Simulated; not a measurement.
# CrTe2: single point, relaxing the atoms and relaxing cell and atoms

The task, for CrTe2: 4 runs in a chain (single point, relaxing the atoms and relaxing cell and atoms).

Program: an electronic-structure code. Level of theory: DFT PBE+U, scalar-relativistic, plane waves, PAW, and further levels as typed in the inputs. These are calculated values, not measurements.

**The experiment to reproduce.**

1T-CrTe₂ is built of layers of edge-sharing CrTe₆ octahedra, covalently bonded within each layer and held to one another mainly by van der Waals forces. In epitaxial films grown by molecular-beam epitaxy on sapphire (0001), electron microscopy (HAADF-STEM), with the sapphire lattice as reference, gives a = 3.93 ± 0.06 Å and c = 6.02 ± 0.05 Å [2]. This a is larger than the 3.8 Å or so usual for the bulk, so it describes the supported film and not the free crystal. X-ray analysis of the films points to little or no intercalated chromium [2].

The layers are ferromagnetic, but the easy direction differs between samples. Millimetre-sized grains, made by removing potassium from KCrTe₂, have a Curie temperature of 320 K and an in-plane easy axis at all temperatures studied, by SQUID magnetometry [1]. A film 12 unit cells thick on sapphire has an out-of-plane easy axis, read from the hysteresis of its anomalous Hall effect at low temperature [2]. Thickness and strain may both contribute to the difference.

Photoemission from an uncapped, slightly oxidised film of 18 unit cells places Te 3d₅/₂ at 572.0 eV, Te 3d₃/₂ at 582.4 eV, Cr 2p₃/₂ at 573.5 eV and Cr 2p₁/₂ at 582.7 eV, with C 1s set to 284.8 eV [2]. The Te and Cr lines overlap, which makes the chromium positions dependent on the fit.

Sources

[1] "Stability of the In-Plane Room Temperature van der Waals Ferromagnet Chromium Ditelluride and Its Conversion to Chromium-Interleaved CrTe$_2$ Compounds" (2023, arXiv:2301.09127)
[2] "ZrTe2/CrTe2: an epitaxial van der Waals platform for spintronics" (2022, doi:10.1038/s41467-022-30738-1)

The values used for the comparison:

From “Room-temperature intrinsic ferromagnetism in epitaxial CrTe2 ultrathin films”, 2021, pmc:8093203, for a bulk crystal of CrTe2: lattice constant a 3.79 Å.

How close the calculation comes is told below.

**1. Starting point**

It takes space group P-3m1 (No. 164, trigonal). Conventional cell: a = 3.870 Å, b = 3.870 Å, c = 6.130 Å, α = 90.00°, β = 90.00°, γ = 120.00°. Cr (site symmetry -3m) is surrounded by 6 Te at 2.72 Å. Te (site symmetry 3m) is surrounded by 3 Cr at 2.72 Å.

Coordinates:

```cif
data_structure
_symmetry_space_group_name_H-M 'P-3m1'
_symmetry_Int_Tables_number 164
_cell_length_a 3.8700
_cell_length_b 3.8700
_cell_length_c 6.1300
_cell_angle_alpha 90.000
_cell_angle_beta 90.000
_cell_angle_gamma 120.000
_cell_volume 79.51
loop_
_atom_site_label
_atom_site_type_symbol
_atom_site_symmetry_multiplicity
_atom_site_Wyckoff_symbol
_atom_site_fract_x
_atom_site_fract_y
_atom_site_fract_z
_atom_site_occupancy
Cr1 Cr 1 a 0.00000 0.00000 0.00000 1
Te1 Te 2 d 0.33333 0.66667 0.25355 1
```

**2. Single point: CrTe2, moments +**

It takes the final geometry of an earlier run: starting moments are set anew.

The input, input.yaml:

```yaml
crystal:
  lattice:
    - [3.87, 0.0, 0.0]
    - [-1.935, 3.3515183126, 0.0]
    - [0.0, 0.0, 6.13]
  atoms:
    - { symbol: Cr, position: [0.0, 0.0, 0.0], spin: 3.0 }
    - { symbol: Te, position: [0.3333333333, 0.6666666667, 0.2535467362] }
    - { symbol: Te, position: [0.6666666667, 0.3333333333, 0.7464532638] }
magnetization:
  spin_polarized: true
scf:
  occupations: { method: fermi_dirac, width: 0.05 }
output:
  forces: true
  stress: true
  populations: true
  eigenstates:
    nscf_kmesh: { grid: [26, 26, 16] }
    top_band: c30
    magnetocrystalline_anisotropy: { directions: [[1, 0, 0], [0, 0, 1]] }
hamiltonian:
  hubbard: { sites: [{ species: Cr, l: d, u_eff: 2.0 }] }
  xc: pbe
kpoints:
  mp_grid: { grid: [18, 18, 11] }
```

The run is started by

```
$ dft run input.yaml --threads 4 --pin off --max-ram 8192MiB --backend cpu --events-out ev --progress --plain --runs-dir out
```

The log of the run:

```text
Warning: RAYON_NUM_THREADS=4 ignored (pool sized by the plan → 4); use --threads N
Cr: projections on atomic orbitals take those of the free atom [Ne] 3s2 3p6 3d5 4s1, of charge +0.00 (hamiltonian.pseudopotentials.projection_atoms); the dataset's partial waves leave at most 7.0e-7 of an orbital's norm unspanned inside its sphere
Te: projections on atomic orbitals take those of the free atom [Kr] 4d10 5s2 5p4, of charge +0.00 (hamiltonian.pseudopotentials.projection_atoms); the dataset's partial waves leave at most 7.8e-6 of an orbital's norm unspanned inside its sphere
Engine: dft, aarch64-unknown-linux-gnu
Pseudopotentials: kind: paw
Pseudopotential: Cr, paw, valence charge 14, recommended cutoff 420 eV (normal), Cr.paw
Pseudopotential: Te, paw, valence charge 16, recommended cutoff 420 eV (normal), Te.paw
Functional definition: PBE
  parameter kappa = 0.804
  parameter beta = 0.06672455060314922
  exchange = pbe_x(kappa = kappa, mu = beta*pi^2/3)
  correlation = pbe_c(beta = beta)
Crystal: 3 atoms, lattice volume = 79.508 Å³
Basis set: ecut = 420 eV, 1581 PW (Γ), exchange–correlation on 54×54×90 points (8 copies of the dense FFT grid, shifted against one another)
Bands: 30, of which v1, the nominal top of the filled ones, is band 23 counted from 1 (22 counted from 0)
Symmetry: 12 space group operations
Space group: P-3m1 (ITA 164), of the structure as read, at distance tolerance 4.3e-5 Å
Magnetic group: BNS 164.85 (UNI 1315), of the structure as read, at distance tolerance 4.3e-5 Å
k-points: 357 of 3564
Non-local potential: Cr, projectors of the file, l = 0: 3, l = 1: 2, l = 2: 3, l = 3: 1
Non-local potential: Te, projectors of the file, l = 0: 2, l = 1: 2, l = 2: 2, l = 3: 2
PAW form: soft (Blöchl's): semilocal exchange-correlation on the pseudo side does not see the compensation charge
PAW one-centre angular grid: Cr, 590 points (default); XC on 64 Gauss nodes
PAW one-centre angular grid: Te, 590 points (default); XC on 64 Gauss nodes
Initial density: superposition of atomic densities (chi_scale 0.1, normalization cell)
Starting moments: Σ|m| = 3 μB on 1 of 3 sites
Initial wavefunctions: pseudopotential atomic-orbital guess
Functional: x = pbe(κ = 0.804, μ = 0.2195149727645171), c = pbe(β = 0.06672455060314922)
SCF iter   1: F=—  HF=-17337.494803 eV  |F-HF|=—  |Δ(HF+E_count)|=         —  Δρ=8.14e-2 (↑8.14e-2 ↓3.04e-2)  dr2=1.10e1  dr2_m=7.79e-1  M=2.151 μB ∫|m|=3.162 μB  β_m=0.30  ethr=3.10e-3  ⟨swp⟩=6.4  Hψ=92062  notcnv=0
preconditioner: auto → Kerker (q_TF=auto, 2.490 Å⁻¹)  [metal: Δε(μ)=0.003 eV  Ē_g=8.423 eV  σ=0.050 eV  W_gap=0.01  n_scr=22 (ndim 8)  ℏωp=17.7 eV  f_vac=0.008  D(μ)=3.29/eV (n_scr^D=22)]
spin=Collinear: Kerker preconditioning applied to the charge; magnetization (m = ρ↑ − ρ↓) channel mixes plain (no charge-response kernel on spin).
SCF iter   2: F=—  HF=-17336.673445 eV  |F-HF|=—  |Δ(HF+E_count)|=   8.21e-1  Δρ=2.39e-2 (↑2.39e-2 ↓1.62e-2)  dr2=7.54e-1  dr2_m=1.72e-1  M=2.779 μB ∫|m|=3.869 μB  β_m=1.00  ethr=3.10e-3  ⟨swp⟩=3.0  Hψ=50035  notcnv=0  defer=1172
SCF iter   3: F=—  HF=-17336.827957 eV  |F-HF|=—  |Δ(HF+E_count)|=   1.55e-1  Δρ=7.99e-3 (↑7.99e-3 ↓7.30e-3)  dr2=2.49e-1  dr2_m=3.66e-3  M=2.692 μB ∫|m|=4.052 μB  β_m=1.00  ethr=1.64e-3  ⟨swp⟩=2.1  Hψ=30811  notcnv=0  defer=1161
SCF iter   4: F=—  HF=-17336.874254 eV  |F-HF|=—  |Δ(HF+E_count)|=   4.63e-2  Δρ=5.51e-3 (↑5.51e-3 ↓3.23e-3)  dr2=4.90e-2  dr2_m=1.64e-3  M=2.660 μB ∫|m|=4.099 μB  β_m=0.30  ethr=5.42e-4  ⟨swp⟩=2.7  Hψ=40917  notcnv=0  defer=1163
Mixer restart at iter 4: flushing history
spin-set hold released at iteration 4 (site moments contracting): the magnetisation degrees of freedom join the quasi-Newton model from the next iteration; the mixer history was flushed
SCF iter   5: F=—  HF=-17336.903478 eV  |F-HF|=—  |Δ(HF+E_count)|=   2.92e-2  Δρ=3.16e-3 (↑3.16e-3 ↓1.27e-3)  dr2=3.63e-2  dr2_m=1.89e-3  M=2.699 μB ∫|m|=4.139 μB  β_m=0.41  ethr=1.06e-4  ⟨swp⟩=2.1  Hψ=40005  notcnv=0  defer=1166
SCF iter   6: F=—  HF=-17336.929694 eV  |F-HF|=—  |Δ(HF+E_count)|=   2.62e-2  Δρ=1.46e-3 (↑1.46e-3 ↓9.80e-4)  dr2=1.52e-2  dr2_m=4.49e-4  M=2.699 μB ∫|m|=4.131 μB  β_m=0.71  ethr=7.89e-5  ⟨swp⟩=1.5  Hψ=23786  notcnv=0  defer=1166
SCF iter   7: F=—  HF=-17336.946484 eV  |F-HF|=—  |Δ(HF+E_count)|=   1.68e-2  Δρ=1.20e-3 (↑1.20e-3 ↓3.94e-4)  dr2=2.61e-3  dr2_m=2.12e-4  M=2.703 μB ∫|m|=4.112 μB  β_m=0.85  ethr=3.29e-5  ⟨swp⟩=2.0  Hψ=27881  notcnv=0  defer=1168
SCF iter   8: F=—  HF=-17336.946715 eV  |F-HF|=—  |Δ(HF+E_count)|=   2.31e-4  Δρ=2.28e-4 (↑1.49e-4 ↓2.28e-4)  dr2=4.38e-4  dr2_m=4.75e-6  M=2.707 μB ∫|m|=4.097 μB  β_m=0.91  ethr=5.67e-6  ⟨swp⟩=2.0  Hψ=25612  notcnv=0  defer=1168
SCF iter   9: F=—  HF=-17336.946793 eV  |F-HF|=—  |Δ(HF+E_count)|=   7.76e-5  Δρ=4.24e-4 (↑4.24e-4 ↓1.96e-4)  dr2=4.80e-4  dr2_m=1.11e-5  M=2.709 μB ∫|m|=4.093 μB  β_m=0.96  ethr=9.51e-7  ⟨swp⟩=2.0  Hψ=25409  notcnv=0  defer=1168
SCF iter  10: F=—  HF=-17336.946760 eV  |F-HF|=—  |Δ(HF+E_count)|=   3.29e-5  Δρ=3.39e-5 (↑3.12e-5 ↓3.39e-5)  dr2=3.57e-6  dr2_m=3.55e-7  M=2.707 μB ∫|m|=4.089 μB  β_m=0.89  ethr=9.51e-7  ⟨swp⟩=1.5  Hψ=21423  notcnv=0  defer=1168
SCF iter  11: F=—  HF=-17336.946762 eV  |F-HF|=—  |Δ(HF+E_count)|=   1.50e-6  Δρ=2.13e-5 (↑2.13e-5 ↓2.13e-5)  dr2=8.04e-7  dr2_m=2.43e-7  M=2.707 μB ∫|m|=4.090 μB  β_m=0.95  ethr=7.76e-9  ⟨swp⟩=2.0  Hψ=34705  notcnv=0  defer=1169
SCF iter  12: F=—  HF=-17336.946763 eV  |F-HF|=—  |Δ(HF+E_count)|=   1.13e-6  Δρ=2.41e-5 (↑2.41e-5 ↓8.24e-6)  dr2=1.17e-6  dr2_m=5.14e-8  M=2.707 μB ∫|m|=4.091 μB  β_m=0.97  ethr=1.75e-9  ⟨swp⟩=2.0  Hψ=26290  notcnv=0  defer=1169
iter 13 met the thresholds in force, and the SCF goes on: an eigenvalue changes by 0.57 meV, over its tolerance of 0.50 meV (output.eigenvalues, Limitations)
SCF iter  13: F=-17336.946763 eV  HF=-17336.946763 eV  |F-HF|=8.49e-9  |Δ(HF+E_count)|=   2.16e-8  Δρ=2.60e-6 (↑2.60e-6 ↓1.40e-6)  dr2=1.50e-8  dr2_m=1.17e-9  M=2.707 μB ∫|m|=4.091 μB  β_m=0.99  ethr=2.17e-10  ⟨swp⟩=8.3  Hψ=89596  notcnv=0
SCF iter  14: F=-17336.946763 eV  HF=-17336.946763 eV  |F-HF|=4.12e-9  |Δ(HF+E_count)|=   1.39e-9  Δρ=1.59e-6 (↑1.59e-6 ↓5.96e-7)  dr2=5.54e-9  dr2_m=3.00e-10  M=2.707 μB ∫|m|=4.091 μB  ethr=3.27e-11  ⟨swp⟩=1.2  Hψ=60213  notcnv=0
SCF 1 converged in 14 iterations: F = -17336.946763 eV  dr2 = 5.54e-9
NSCF: frozen V_eff on 1022 k-points
Magnetocrystalline anisotropy: 0 of 1022 k-points coupled
Magnetocrystalline anisotropy: 64 of 1022 k-points coupled
Magnetocrystalline anisotropy: 128 of 1022 k-points coupled
Magnetocrystalline anisotropy: 192 of 1022 k-points coupled
Magnetocrystalline anisotropy: 256 of 1022 k-points coupled
Magnetocrystalline anisotropy: 320 of 1022 k-points coupled
Magnetocrystalline anisotropy: 384 of 1022 k-points coupled
Magnetocrystalline anisotropy: 448 of 1022 k-points coupled
Magnetocrystalline anisotropy: 512 of 1022 k-points coupled
Magnetocrystalline anisotropy: 576 of 1022 k-points coupled
Magnetocrystalline anisotropy: 640 of 1022 k-points coupled
Magnetocrystalline anisotropy: 704 of 1022 k-points coupled
Magnetocrystalline anisotropy: 768 of 1022 k-points coupled
Magnetocrystalline anisotropy: 832 of 1022 k-points coupled
Magnetocrystalline anisotropy: 896 of 1022 k-points coupled
Magnetocrystalline anisotropy: 960 of 1022 k-points coupled
Magnetocrystalline anisotropy: 1022 of 1022 k-points coupled
SCF converged after 14 iterations
an eigenvalue changed by more than its tolerance at an iteration that met the thresholds in force, so the SCF went on 1 time: the last check found none over its tolerance
Magnetization: 2.7067 μB (24.3533 up, 21.6467 down)
Absolute magnetization: 4.0947 μB (∫|ρ↑−ρ↓|, with the PAW one-centre terms)
Spin contamination: 0.4291 ħ² per cell (⟨S²⟩ above its minimum at these occupations)
Per-site moments (μB) at R_I (Å): [(3.1258575640497006, 1.1227251755788308), (-0.20952385313140998, 1.1227251755788308), (-0.20952385313140973, 1.1227251755788308)]
Free energy (F): -17336.946763 eV
Harris-Foulkes:  -17336.946763 eV  (|F-HF|=4.12e-9)
Internal energy: -17336.935392 eV  (E = F + TS)
E sigma→0 (E₀):  -17336.941078 eV
Entropy (-TS):   -0.011370 eV (-3.790 meV/atom)
Fermi energy:    9.727493 eV
--- Per-component energies (eV) ---
  E_band       = -744.940988
  E_kinetic    = 702.863366
  E_local      = -4402.419019  (includes V_loc(G=0)·N_el)
  E_nonlocal   = -536.665930
  E_hartree    = 2441.824092
  E_xc         = -386.767945
  E_vxc        = -384.397886  (∫ρ·V_xc dr)
  E_hubbard    = 1.150353  (on-site DFT+U / exact-exchange correction)
  E_vhub       = -2.670404  (the Hubbard potential's part of the band-sum identity)
  E_paw        = -10523.877312  (= ΣΔE_a)
  E_vpaw       = -1005.302807  (= ΣTr[D̂ρ^β])
  E_aug_tail   = -0.000021  (compensation charges beyond the density's cutoff)
  E_ewald      = -4633.042975
  E_smearing   = -0.011370  (= −TS)
  E_closure    = 0.000000  (closes the sum)
  Σ components = -17336.946763   (vs F -17336.946763, Δ=0.00e0)
--- Forces (eV/Å), atoms counted from 1 ---
  atom   1  Cr     0.00000000    -0.00000000     0.00000000
  atom   2  Te     0.00000000     0.00000000     0.00319145
  atom   3  Te     0.00000000    -0.00000000    -0.00319145
  max |Σ_I F_I| component: 2.31e-18 eV/Å
--- Stress (GPa, compression-positive) ---
        1.132125      -0.000000      -0.000000
       -0.000000       1.132125       0.000000
       -0.000000       0.000000       0.760899
  P = ⅓ Tr σ = 1.0084 GPa (10.084 kbar)
--- Band table (eV; the first three rows and the last of 714) ---
  k-point 0 ↑: bands = ["-62.5521", "-33.9348", "-33.9207", "-33.9207", "-26.5408", "-26.5408", "-26.5354", "-26.5354", "-26.5291", "-26.5291", "-26.5262", "-26.5244", "-26.5244", "-26.5237", "-2.3518", "-0.4568", "4.6816", "7.0467", "7.0467", "7.9986", "7.9986", "8.1667", "10.9274", "10.9274", "11.3771", "12.1609", "12.1609", "14.6688", "15.8021", "17.1094"]
  k-point 1 ↑: bands = ["-62.5521", "-33.9348", "-33.9207", "-33.9207", "-26.5406", "-26.5406", "-26.5355", "-26.5355", "-26.5291", "-26.5291", "-26.5262", "-26.5244", "-26.5244", "-26.5237", "-2.3278", "-0.5140", "4.7803", "7.0498", "7.0498", "7.9981", "7.9981", "8.1648", "10.8949", "10.8949", "11.1883", "12.2027", "12.2027", "14.6964", "15.9502", "17.0754"]
  k-point 2 ↑: bands = ["-62.5521", "-33.9348", "-33.9207", "-33.9207", "-26.5403", "-26.5403", "-26.5358", "-26.5358", "-26.5291", "-26.5291", "-26.5260", "-26.5246", "-26.5246", "-26.5239", "-2.2571", "-0.6694", "5.0562", "7.0582", "7.0582", "7.9969", "7.9969", "8.1576", "10.7117", "10.8154", "10.8154", "12.3080", "12.3080", "14.7763", "16.2811", "16.9860"]
  k-point 356 ↓: bands = ["-59.3308", "-30.7881", "-30.7378", "-30.7378", "-26.5849", "-26.5841", "-26.5841", "-26.5819", "-26.5766", "-26.5764", "-26.5764", "-26.5753", "-26.5671", "-26.5671", "-0.4838", "-0.4838", "5.9710", "5.9710", "6.2865", "6.9071", "9.0180", "9.0180", "12.7476", "12.9509", "12.9509", "13.4886", "13.4886", "16.3076", "16.3076", "16.6482"]
Occupation matrices written to <dir>
--- Löwdin populations: 3 sites ---
  site symbol       q [e]    m [muB]
     0     Cr     13.5785     3.4780
     1     Te     16.1223    -0.3985
     2     Te     16.1223    -0.3985
  spilling = 0.003849 (of n_electrons = 46.000000)
```

Wall time 3.1 min (4 threads of Arm Neoverse V2, shared host); peak memory 4.7 GiB.

By site:

| atom | moment in the atom's sphere (μB) | Löwdin electrons |
| --- | --- | --- |
| Cr1 | 3.13 | 13.58 |
| Te2 | -0.21 | 16.12 |
| Te3 | -0.21 | 16.12 |

The Löwdin counts miss 0.18 of the 46 electrons, which the atomic orbitals do not span, so they are no charges.

(Part 1 of 4 ends here.)
